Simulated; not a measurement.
# C₂H₉BFN: one molecule under many settings

Aim: run C₂H₉BFN under a spread of inputs, and see what each costs and gives.

The runs use an electronic-structure code, Gaussian basis; the settings change from run to run.

## (1) The geometry

The geometry comes from an earlier relaxation with PBE0-D4 in a triple-zeta def2 set; it is a stationary point, not always the lowest conformer.

SMILES `C[B-](C)([NH3+])F`, 14 atoms, charge 0, spin multiplicity 1.

Atoms are counted from 1 here; the program's logs count them from 0.

Bond lengths: C1–B2 1.605 Å, C1–H6 1.094 Å, C1–H7 1.096 Å, C1–H8 1.097 Å, B2–C3 1.605 Å, B2–N4 1.684 Å, B2–F5 1.411 Å, C3–H9 1.094 Å, C3–H10 1.097 Å, C3–H11 1.096 Å, N4–H12 1.014 Å, N4–H13 1.016 Å, N4–H14 1.016 Å. Angles: B2–C1–H6 109.6°, B2–C1–H7 113.5°, B2–C1–H8 112.8°, H6–C1–H7 106.4°, H6–C1–H8 106.4°, H7–C1–H8 107.7°, C1–B2–C3 116.9°, C1–B2–N4 106.1°, C1–B2–F5 112.8°, C3–B2–N4 106.1°, C3–B2–F5 112.8°, N4–B2–F5 100.4°, B2–C3–H9 109.6°, B2–C3–H10 112.8°, B2–C3–H11 113.5°, H9–C3–H10 106.4°, H9–C3–H11 106.4°, H10–C3–H11 107.7° and more.

## (2) wB97X/pcseg-2

in.yaml reads:

```yaml
crystal:
  periodic: [false, false, false]
  atoms:
    - {symbol: C, position_ang: [-1.460839, 0.467673, 0.284317]}
    - {symbol: B, position_ang: [0.067410, 0.386387, -0.199337]}
    - {symbol: C, position_ang: [1.190872, 0.344363, 0.946150]}
    - {symbol: N, position_ang: [0.211503, -1.061778, -1.046488]}
    - {symbol: F, position_ang: [0.365859, 1.310615, -1.222901]}
    - {symbol: H, position_ang: [-1.630288, 1.414523, 0.805690]}
    - {symbol: H, position_ang: [-1.739333, -0.326925, 0.986391]}
    - {symbol: H, position_ang: [-2.173161, 0.441039, -0.549694]}
    - {symbol: H, position_ang: [1.178059, 1.283945, 1.506588]}
    - {symbol: H, position_ang: [2.205699, 0.237383, 0.543204]}
    - {symbol: H, position_ang: [1.036970, -0.456014, 1.679336]}
    - {symbol: H, position_ang: [0.027217, -1.868003, -0.459256]}
    - {symbol: H, position_ang: [1.151540, -1.138474, -1.423279]}
    - {symbol: H, position_ang: [-0.444408, -1.064033, -1.821923]}
basis:
  gaussian: {orbitals: pcseg-2}
hamiltonian: {xc: {name: wB97X}}
output: {forces: true}
```

On the command line:

```
$ dft run in.yaml --threads 4 --pin off --events-out ev --progress --plain --max-ram 10444MiB
```

The program printed, shortened:

```text
Functional definition: wB97X
  name "wB97X"
  cite "Chai & Head-Gordon, J. Chem. Phys. 128, 084106 (2008) doi:10.1063/1.2834918"
  cite "Becke, J. Chem. Phys. 107, 8554 (1997) doi:10.1063/1.475007"
[...]
  # The coefficients of nought are those of the uniform gas.
[...]
      + exact_x_lr(omega)
[...]
      + integral(e_c_pw_opposite_spin*poly(b97_u_opposite, 1, cos1, cos2, cos3, cos4))
1273 factors; their error is unknown
368 factors; integrals over basis functions are off by at most 6.8e-6 eV
[...]
mean field -7108.05565277 eV, -261.2162272260 hartree, gradient 2.6e-5 eV, S^2 0.000000; 0 other end points of the search recorded, 0 dependent functions left out
[...]
reference -7108.05561006 eV, -261.2162256565 hartree; 21, 21 occupied and 255, 255 virtual orbitals, 1273 factors
Total energy: -7108.05561006 eV, -261.2162256565 hartree
Atom 0 at    -1.460839     0.467673     0.284317 Å, force    -0.153111     0.038548     0.046033 eV/Å
Atom 1 at     0.067410     0.386387    -0.199337 Å, force    -0.055460    -0.080814     0.207205 eV/Å
Atom 2 at     1.190872     0.344363     0.946150 Å, force     0.116313     0.026041     0.113263 eV/Å
Atom 3 at     0.211503    -1.061778    -1.046488 Å, force     0.025619    -0.199306    -0.139781 eV/Å
Atom 4 at     0.365859     1.310615    -1.222901 Å, force     0.057390     0.177520    -0.196802 eV/Å
Atom 5 at    -1.630288     1.414523     0.805690 Å, force     0.008860    -0.057673    -0.032420 eV/Å
Atom 6 at    -1.739333    -0.326925     0.986391 Å, force     0.025021     0.038390    -0.040652 eV/Å
Atom 7 at    -2.173161     0.441039    -0.549694 Å, force     0.048168    -0.000055     0.048876 eV/Å
Atom 8 at     1.178059     1.283945     1.506588 Å, force     0.002361    -0.057413    -0.034028 eV/Å
Atom 9 at     2.205699     0.237383     0.543204 Å, force    -0.065201     0.005232     0.020567 eV/Å
Atom 10 at     1.036970    -0.456014     1.679336 Å, force     0.000414     0.039533    -0.046774 eV/Å
Atom 11 at     0.027217    -1.868003    -0.459256 Å, force     0.016583     0.068611    -0.053541 eV/Å
Atom 12 at     1.151540    -1.138474    -1.423279 Å, force    -0.093256     0.004434     0.034086 eV/Å
Atom 13 at    -0.444408    -1.064033    -1.821923 Å, force     0.066300    -0.003048     0.073969 eV/Å
Dipole moment:     0.026378    -1.034381    -0.298429 e Å
```

Wall time 11 s (4 threads of Arm Neoverse V1, shared host); peak memory 0.93 GiB.

Largest force 0.271 eV/Å, dipole 5.17 D.

## (3) B2GP-PLYP/cc-pVTZ-DK

This run has unrestricted orbitals, atoms shaken by 0.08 Å.

in.yaml reads:

```yaml
crystal:
  periodic: [false, false, false]
  atoms:
    - {symbol: C, position_ang: [-1.553354, 0.506159, 0.222373]}
    - {symbol: B, position_ang: [0.056679, 0.341611, -0.253200]}
    - {symbol: C, position_ang: [1.046776, 0.326884, 1.058028]}
    - {symbol: N, position_ang: [0.224836, -0.922182, -1.024559]}
    - {symbol: F, position_ang: [0.215308, 1.350738, -1.333454]}
    - {symbol: H, position_ang: [-1.550979, 1.510846, 0.834435]}
    - {symbol: H, position_ang: [-1.771764, -0.285064, 0.954347]}
    - {symbol: H, position_ang: [-2.198445, 0.476581, -0.672313]}
    - {symbol: H, position_ang: [1.158341, 1.335363, 1.534000]}
    - {symbol: H, position_ang: [2.160857, 0.295123, 0.579601]}
    - {symbol: H, position_ang: [1.045329, -0.207404, 1.623020]}
    - {symbol: H, position_ang: [-0.118152, -1.927372, -0.437789]}
    - {symbol: H, position_ang: [1.214504, -1.140068, -1.229228]}
    - {symbol: H, position_ang: [-0.515587, -0.852312, -1.916669]}
basis:
  gaussian: {orbitals: cc-pVTZ-DK}
magnetization: {spin_polarized: true, initial_magnetization: 0}
hamiltonian: {xc: {name: B2GP-PLYP}}
output: {forces: true}
```

The command is unchanged.

The program printed, shortened:

```text
Functional definition: B2GP-PLYP
  name "B2GP-PLYP"
  cite "Karton, Tarnopolsky, Lamère, Schatz & Martin, J. Phys. Chem. A 112, 12868 (2008) doi:10.1021/jp801805p"
  cite "Becke, Phys. Rev. A 38, 3098 (1988) doi:10.1103/PhysRevA.38.3098"
  cite "Lee, Yang & Parr, Phys. Rev. B 37, 785 (1988) doi:10.1103/PhysRevB.37.785"
[...]
1558 factors; integrals over basis functions are off by at most 9.9e-4 eV
[...]
mean field -7090.78417824 eV, -260.5815122440 hartree, gradient 1.9e-6 eV, S^2 0.000000; 0 other end points of the search recorded, 0 dependent functions left out
5 core orbitals not correlated: weight in the atoms' cores, before any rotation towards them, 1.000 or more for the frozen orbitals, at most 0.000 for the correlated occupied ones
reference -7090.78430850 eV, -260.5815170310 hartree; 16, 16 occupied and 255, 255 virtual orbitals, 1558 factors
[...]
Atom 4 at     0.215308     1.350738    -1.333454 Å, force     0.764127    -0.901207     1.260344 eV/Å
Atom 5 at    -1.550979     1.510846     0.834435 Å, force    -0.522828    -1.864303    -1.569276 eV/Å
Atom 6 at    -1.771764    -0.285064     0.954347 Å, force    -0.430920     0.178829    -0.312354 eV/Å
Atom 7 at    -2.198445     0.476581    -0.672313 Å, force    -0.144264     0.305688     0.755730 eV/Å
Atom 8 at     1.158341     1.335363     1.534000 Å, force    -0.647932    -0.740426    -0.431699 eV/Å
Atom 9 at     2.160857     0.295123     0.579601 Å, force    -2.073706    -0.234348     0.993802 eV/Å
Atom 10 at     1.045329    -0.207404     1.623020 Å, force    -0.796922   -19.663149    20.094348 eV/Å
Atom 11 at    -0.118152    -1.927372    -0.437789 Å, force     1.129743     4.072048    -2.105639 eV/Å
Atom 12 at     1.214504    -1.140068    -1.229228 Å, force    -0.836033     0.342814    -0.714317 eV/Å
Atom 13 at    -0.515587    -0.852312    -1.916669 Å, force     3.176540    -0.465762     2.690299 eV/Å
Dipole moment:     0.145173    -1.180497    -0.290035 e Å
```

It took 34 s on 4 threads of Arm Neoverse V1, shared host; peak memory 1.4 GiB.

Largest force 30.785 eV/Å, dipole 5.88 D, ⟨S²⟩ 0.000.

## (4) SVWN5/def2-SVP

Options: density fitting with cc-pVTZ-jkfit, relativity set to none.

in.yaml reads:

```yaml
crystal:
  periodic: [false, false, false]
  atoms:
    - {symbol: C, position_ang: [-1.460839, 0.467673, 0.284317]}
    - {symbol: B, position_ang: [0.067410, 0.386387, -0.199337]}
    - {symbol: C, position_ang: [1.190872, 0.344363, 0.946150]}
    - {symbol: N, position_ang: [0.211503, -1.061778, -1.046488]}
    - {symbol: F, position_ang: [0.365859, 1.310615, -1.222901]}
    - {symbol: H, position_ang: [-1.630288, 1.414523, 0.805690]}
    - {symbol: H, position_ang: [-1.739333, -0.326925, 0.986391]}
    - {symbol: H, position_ang: [-2.173161, 0.441039, -0.549694]}
    - {symbol: H, position_ang: [1.178059, 1.283945, 1.506588]}
    - {symbol: H, position_ang: [2.205699, 0.237383, 0.543204]}
    - {symbol: H, position_ang: [1.036970, -0.456014, 1.679336]}
    - {symbol: H, position_ang: [0.027217, -1.868003, -0.459256]}
    - {symbol: H, position_ang: [1.151540, -1.138474, -1.423279]}
    - {symbol: H, position_ang: [-0.444408, -1.064033, -1.821923]}
basis:
  gaussian: {orbitals: def2-SVP, fitting: {mean_field: cc-pVTZ-jkfit}}
hamiltonian: {xc: {name: SVWN5}, pseudopotentials: {relativity: none}}
output: {forces: true}
```

The command is unchanged.

The program printed, shortened:

```text
Functional definition: SVWN5
  name "SVWN5"
  cite "Dirac, Proc. Camb. Phil. Soc. 26, 376 (1930) doi:10.1017/S0305004100016108"
  cite "Slater, Phys. Rev. 81, 385 (1951) doi:10.1103/PhysRev.81.385"
  cite "Vosko, Wilk & Nusair, Can. J. Phys. 58, 1200 (1980) doi:10.1139/p80-159"
[...]
665 factors; integrals over basis functions are off by at most 1.1e-1 eV
[...]
mean field -7043.02151873 eV, -258.8262668819 hartree, gradient 3.8e-5 eV, S^2 0.000000; 0 other end points of the search recorded, 0 dependent functions left out
[...]
reference -7043.02155007 eV, -258.8262680336 hartree; 21, 21 occupied and 94, 94 virtual orbitals, 665 factors
Total energy: -7043.02155007 eV, -258.8262680336 hartree
Atom 0 at    -1.460839     0.467673     0.284317 Å, force     0.717689    -0.193283    -0.270153 eV/Å
[...]
Atom 4 at     0.365859     1.310615    -1.222901 Å, force    -0.055916    -0.211813     0.184615 eV/Å
Atom 5 at    -1.630288     1.414523     0.805690 Å, force    -0.050817     0.512397     0.274006 eV/Å
Atom 6 at    -1.739333    -0.326925     0.986391 Å, force    -0.140291    -0.402796     0.377555 eV/Å
Atom 7 at    -2.173161     0.441039    -0.549694 Å, force    -0.350912    -0.002108    -0.450031 eV/Å
Atom 8 at     1.178059     1.283945     1.506588 Å, force    -0.039057     0.511819     0.276933 eV/Å
Atom 9 at     2.205699     0.237383     0.543204 Å, force     0.519329    -0.042582    -0.232861 eV/Å
Atom 10 at     1.036970    -0.456014     1.679336 Å, force    -0.088959    -0.405175     0.390393 eV/Å
Atom 11 at     0.027217    -1.868003    -0.459256 Å, force    -0.146931    -0.561188     0.483485 eV/Å
Atom 12 at     1.151540    -1.138474    -1.423279 Å, force     0.719819     0.010640    -0.243171 eV/Å
Atom 13 at    -0.444408    -1.064033    -1.821923 Å, force    -0.517489     0.068334    -0.552192 eV/Å
Dipole moment:     0.034590    -1.030422    -0.330592 e Å
```

Wall time 0.65 s (4 threads of Arm Neoverse V1, shared host).

Largest force 0.995 eV/Å, dipole 5.20 D.

## (5) BCCD(T)/6-31G*

Set apart from the defaults: charge -1, multiplicity 2, atoms shaken by 0.08 Å, a point charge of 0.50 e beside it, correlated electrons set to all.

in.yaml reads:

```yaml
crystal:
  periodic: [false, false, false]
  atoms:
    - {symbol: C, position_ang: [-1.218087, 0.502400, 0.417561]}
    - {symbol: B, position_ang: [0.074759, 0.417518, -0.237549]}
    - {symbol: C, position_ang: [1.077442, 0.360255, 0.987262]}
    - {symbol: N, position_ang: [0.094192, -1.022944, -0.955397]}
    - {symbol: F, position_ang: [0.374146, 1.311880, -1.252544]}
    - {symbol: H, position_ang: [-1.531399, 1.276166, 0.825307]}
    - {symbol: H, position_ang: [-1.737022, -0.385104, 0.919011]}
    - {symbol: H, position_ang: [-2.164009, 0.555651, -0.595366]}
    - {symbol: H, position_ang: [1.171370, 1.272412, 1.379025]}
    - {symbol: H, position_ang: [2.239267, 0.208434, 0.388647]}
    - {symbol: H, position_ang: [0.915308, -0.402833, 1.747695]}
    - {symbol: H, position_ang: [-0.159412, -1.855380, -0.338280]}
    - {symbol: H, position_ang: [1.196497, -1.065405, -1.437858]}
    - {symbol: H, position_ang: [-0.503193, -1.039283, -1.793034]}
basis:
  gaussian: {orbitals: "6-31G*", point_charges: [{charge: 0.50, position_ang: [6.642, -0.141, -0.458]}]}
total_charge: -1
magnetization: {spin_polarized: true, initial_magnetization: 1}
hamiltonian: {xc: {name: HF}}
correlation: {method: bccd_t, electrons: all}
```

Launched as before.

The program printed, shortened:

```text
Functional definition: HF
  name "HF"
  cite "Fock, Z. Phys. 61, 126 (1930) doi:10.1007/BF01340294"
  parent pbe
[...]
975 factors; integrals over basis functions are off by at most 9.4e-4 eV
[...]
mean field -7058.59394963 eV, -259.3985431621 hartree, gradient 2.4e-6 eV, S^2 0.758333; 2 other end points of the search recorded, 0 dependent functions left out
determinant -7058.59394963 eV, -259.3985431621 hartree, with singles and doubles -7080.09702860 eV, -260.1887667389 hartree
determinant -7056.08625642 eV, -259.3063871363 hartree, with singles and doubles -7077.80335070 eV, -260.1044756307 hartree
reference -7058.59394963 eV, -259.3985431621 hartree; 22, 21 occupied and 71, 72 virtual orbitals, 975 factors
second order -20.06492095 eV of doubles, -0.00000000 eV of singles
cycle   1  -21.47360781 eV  change    2.9e-2 eV  update   1.8e-2
[...]
cycle  11  -21.46083490 eV  change   -1.1e-6 eV  update   2.3e-5
perturbative correction -0.62587107 eV, -0.0230003377 hartree
Total energy: -7080.68065560 eV, -260.2102146357 hartree
```

It took 66 s on 4 threads of Arm Neoverse V1, shared host; peak memory 1.6 GiB.

⟨S²⟩ 0.758.

## (6) wPBEh/STO-3G

Set apart from the defaults: the search for lower states set to light.

in.yaml reads:

```yaml
crystal:
  periodic: [false, false, false]
  atoms:
    - {symbol: C, position_ang: [-1.460839, 0.467673, 0.284317]}
    - {symbol: B, position_ang: [0.067410, 0.386387, -0.199337]}
    - {symbol: C, position_ang: [1.190872, 0.344363, 0.946150]}
    - {symbol: N, position_ang: [0.211503, -1.061778, -1.046488]}
    - {symbol: F, position_ang: [0.365859, 1.310615, -1.222901]}
    - {symbol: H, position_ang: [-1.630288, 1.414523, 0.805690]}
    - {symbol: H, position_ang: [-1.739333, -0.326925, 0.986391]}
    - {symbol: H, position_ang: [-2.173161, 0.441039, -0.549694]}
    - {symbol: H, position_ang: [1.178059, 1.283945, 1.506588]}
    - {symbol: H, position_ang: [2.205699, 0.237383, 0.543204]}
    - {symbol: H, position_ang: [1.036970, -0.456014, 1.679336]}
    - {symbol: H, position_ang: [0.027217, -1.868003, -0.459256]}
    - {symbol: H, position_ang: [1.151540, -1.138474, -1.423279]}
    - {symbol: H, position_ang: [-0.444408, -1.064033, -1.821923]}
basis:
  gaussian: {orbitals: STO-3G}
hamiltonian: {xc: {name: wPBEh}}
scf: {lower_state_search: light}
output: {forces: true}
```

Same command.

The program printed, shortened:

```text
Functional definition: wPBEh
  name "wPBEh"
  cite "Heyd, Scuseria & Ernzerhof, J. Chem. Phys. 118, 8207 (2003) doi:10.1063/1.1564060"
  cite "Krukau, Vydrov, Izmaylov & Scuseria, J. Chem. Phys. 125, 224106 (2006) doi:10.1063/1.2404663"
  cite "Heyd & Scuseria, J. Chem. Phys. 120, 7274 (2004) doi:10.1063/1.1668634"
  cite "Ernzerhof & Perdew, J. Chem. Phys. 109, 3313 (1998) doi:10.1063/1.476928"
  cite "Perdew, Burke & Ernzerhof, Phys. Rev. Lett. 77, 3865 (1996) doi:10.1103/PhysRevLett.77.3865"
  parent pbe
[...]
473 factors; integrals over basis functions are off by at most 8.8e-5 eV
88 factors; integrals over basis functions are off by at most 1.9e-7 eV
[...]
mean field -7006.20210762 eV, -257.4731784808 hartree, gradient 7.0e-6 eV, S^2 0.000000; 0 other end points of the search recorded, 0 dependent functions left out
[...]
Atom 4 at     0.365859     1.310615    -1.222901 Å, force    -0.271009    -0.714099     0.952746 eV/Å
Atom 5 at    -1.630288     1.414523     0.805690 Å, force    -0.014866     0.067731     0.048524 eV/Å
Atom 6 at    -1.739333    -0.326925     0.986391 Å, force    -0.063086    -0.050600     0.005814 eV/Å
Atom 7 at    -2.173161     0.441039    -0.549694 Å, force    -0.037882    -0.043239    -0.013524 eV/Å
Atom 8 at     1.178059     1.283945     1.506588 Å, force    -0.003786     0.067165     0.051306 eV/Å
Atom 9 at     2.205699     0.237383     0.543204 Å, force     0.035924    -0.046663     0.004884 eV/Å
Atom 10 at     1.036970    -0.456014     1.679336 Å, force     0.048277    -0.055773     0.033649 eV/Å
Atom 11 at     0.027217    -1.868003    -0.459256 Å, force    -0.304223    -1.477005     0.942172 eV/Å
Atom 12 at     1.151540    -1.138474    -1.423279 Å, force     1.535605    -0.245033    -0.659737 eV/Å
Atom 13 at    -0.444408    -1.064033    -1.821923 Å, force    -1.061213    -0.123947    -1.308376 eV/Å
Dipole moment:     0.080896    -1.032515    -0.516514 e Å
```

Run time: 0.8 s. Hardware: 4 threads of Arm Neoverse V1, shared host.

Largest force 2.699 eV/Å, dipole 5.56 D.

## (7) wB97/cc-pVTZ

Options: charge +1, multiplicity 2.

Edit in.yaml of step 6 so:

```diff
@@ -18,5 +18,6 @@
 basis:
-  gaussian: {orbitals: STO-3G}
-hamiltonian: {xc: {name: wPBEh}}
-scf: {lower_state_search: light}
+  gaussian: {orbitals: cc-pVTZ}
+total_charge: 1
+magnetization: {spin_polarized: true, initial_magnetization: 1}
+hamiltonian: {xc: {name: wB97}}
 output: {forces: true}
```

Launched as before.

The program printed, shortened:

```text
Functional definition: wB97
  name "wB97"
  cite "Chai & Head-Gordon, J. Chem. Phys. 128, 084106 (2008) doi:10.1063/1.2834918"
  cite "Becke, J. Chem. Phys. 107, 8554 (1997) doi:10.1063/1.475007"
[...]
  # The coefficients of nought are those of the uniform gas.
[...]
      + integral(e_c_pw_opposite_spin*poly(b97_u_opposite, 1, cos1, cos2, cos3, cos4))
1401 factors; their error is unknown
467 factors; integrals over basis functions are off by at most 1.9e-5 eV
[...]
mean field -7098.52372335 eV, -260.8659352807 hartree, gradient 1.6e-5 eV, S^2 0.756568; 2 other end points of the search recorded, 0 dependent functions left out
[...]
reference -7098.52371317 eV, -260.8659349068 hartree; 21, 20 occupied and 255, 256 virtual orbitals, 1401 factors
Total energy: -7098.52371317 eV, -260.8659349068 hartree
[...]
Atom 4 at     0.365859     1.310615    -1.222901 Å, force    -0.456521    -0.864792     1.668064 eV/Å
Atom 5 at    -1.630288     1.414523     0.805690 Å, force     0.238627    -0.030620    -0.050588 eV/Å
Atom 6 at    -1.739333    -0.326925     0.986391 Å, force     0.470189    -0.018913    -0.086106 eV/Å
Atom 7 at    -2.173161     0.441039    -0.549694 Å, force     0.765834    -0.063965    -0.531744 eV/Å
Atom 8 at     1.178059     1.283945     1.506588 Å, force    -0.188723    -0.010780    -0.157243 eV/Å
Atom 9 at     2.205699     0.237383     0.543204 Å, force    -0.429282    -0.008383    -0.830020 eV/Å
Atom 10 at     1.036970    -0.456014     1.679336 Å, force    -0.374544     0.020358    -0.296916 eV/Å
Atom 11 at     0.027217    -1.868003    -0.459256 Å, force     0.000624    -0.209130    -0.041417 eV/Å
Atom 12 at     1.151540    -1.138474    -1.423279 Å, force     0.076551    -0.100672    -0.139520 eV/Å
Atom 13 at    -0.444408    -1.064033    -1.821923 Å, force    -0.010638    -0.096629    -0.161292 eV/Å
Dipole moment:    -0.062966    -0.900296     0.084548 e Å
```

Wall time 35 s (4 threads of Arm Neoverse V1, shared host); peak memory 1.2 GiB.

Largest force 5.443 eV/Å, ⟨S²⟩ 0.757.

## (8) r2SCAN50/def2-TZVPP

Options: unrestricted orbitals.

Edit in.yaml of step 7 so:

```diff
@@ -18,6 +18,5 @@
 basis:
-  gaussian: {orbitals: cc-pVTZ}
-total_charge: 1
-magnetization: {spin_polarized: true, initial_magnetization: 1}
-hamiltonian: {xc: {name: wB97}}
+  gaussian: {orbitals: def2-TZVPP}
+magnetization: {spin_polarized: true, initial_magnetization: 0}
+hamiltonian: {xc: {name: r2SCAN50}}
 output: {forces: true}
```

Launched as before.

The program printed, shortened:

```text
Functional definition: r2SCAN50
  name "r2SCAN50"
  cite "Bursch, Neugebauer, Ehlert & Grimme, J. Chem. Phys. 156, 134105 (2022) doi:10.1063/5.0086040"
  cite "Furness, Kaplan, Ning, Perdew & Sun, J. Phys. Chem. Lett. 11, 8208 (2020) doi:10.1021/acs.jpclett.0c02405"
  cite "Furness, Kaplan, Ning, Perdew & Sun, J. Phys. Chem. Lett. 11, 9248 (2020) doi:10.1021/acs.jpclett.0c03077"
  parent r2scan
[...]
1526 factors; their error is unknown
[...]
mean field -7104.68545464 eV, -261.0923747293 hartree, gradient 4.7e-5 eV, S^2 0.000000; 0 other end points of the search recorded, 0 dependent functions left out
[...]
reference -7104.68546303 eV, -261.0923750374 hartree; 21, 21 occupied and 260, 260 virtual orbitals, 1526 factors
Total energy: -7104.68546303 eV, -261.0923750374 hartree
Atom 0 at    -1.460839     0.467673     0.284317 Å, force    -0.140274     0.044323     0.042416 eV/Å
[...]
Atom 4 at     0.365859     1.310615    -1.222901 Å, force    -0.113269    -0.386401     0.381881 eV/Å
Atom 5 at    -1.630288     1.414523     0.805690 Å, force     0.053185    -0.273557    -0.153576 eV/Å
Atom 6 at    -1.739333    -0.326925     0.986391 Å, force     0.095663     0.224619    -0.210748 eV/Å
Atom 7 at    -2.173161     0.441039    -0.549694 Å, force     0.217164     0.003466     0.237805 eV/Å
Atom 8 at     1.178059     1.283945     1.506588 Å, force     0.001353    -0.271193    -0.166492 eV/Å
Atom 9 at     2.205699     0.237383     0.543204 Å, force    -0.302019     0.027632     0.108211 eV/Å
Atom 10 at     1.036970    -0.456014     1.679336 Å, force     0.034366     0.227465    -0.226031 eV/Å
Atom 11 at     0.027217    -1.868003    -0.459256 Å, force     0.090795     0.398654    -0.289009 eV/Å
Atom 12 at     1.151540    -1.138474    -1.423279 Å, force    -0.460486     0.036585     0.182124 eV/Å
Atom 13 at    -0.444408    -1.064033    -1.821923 Å, force     0.322332     0.000041     0.377686 eV/Å
Dipole moment:     0.026273    -1.035650    -0.298247 e Å
```

Wall time 12 s (4 threads of Arm Neoverse V1, shared host); peak memory 1 GiB.

Largest force 0.555 eV/Å, dipole 5.18 D, ⟨S²⟩ 0.000.

[end of part 1 of 2]
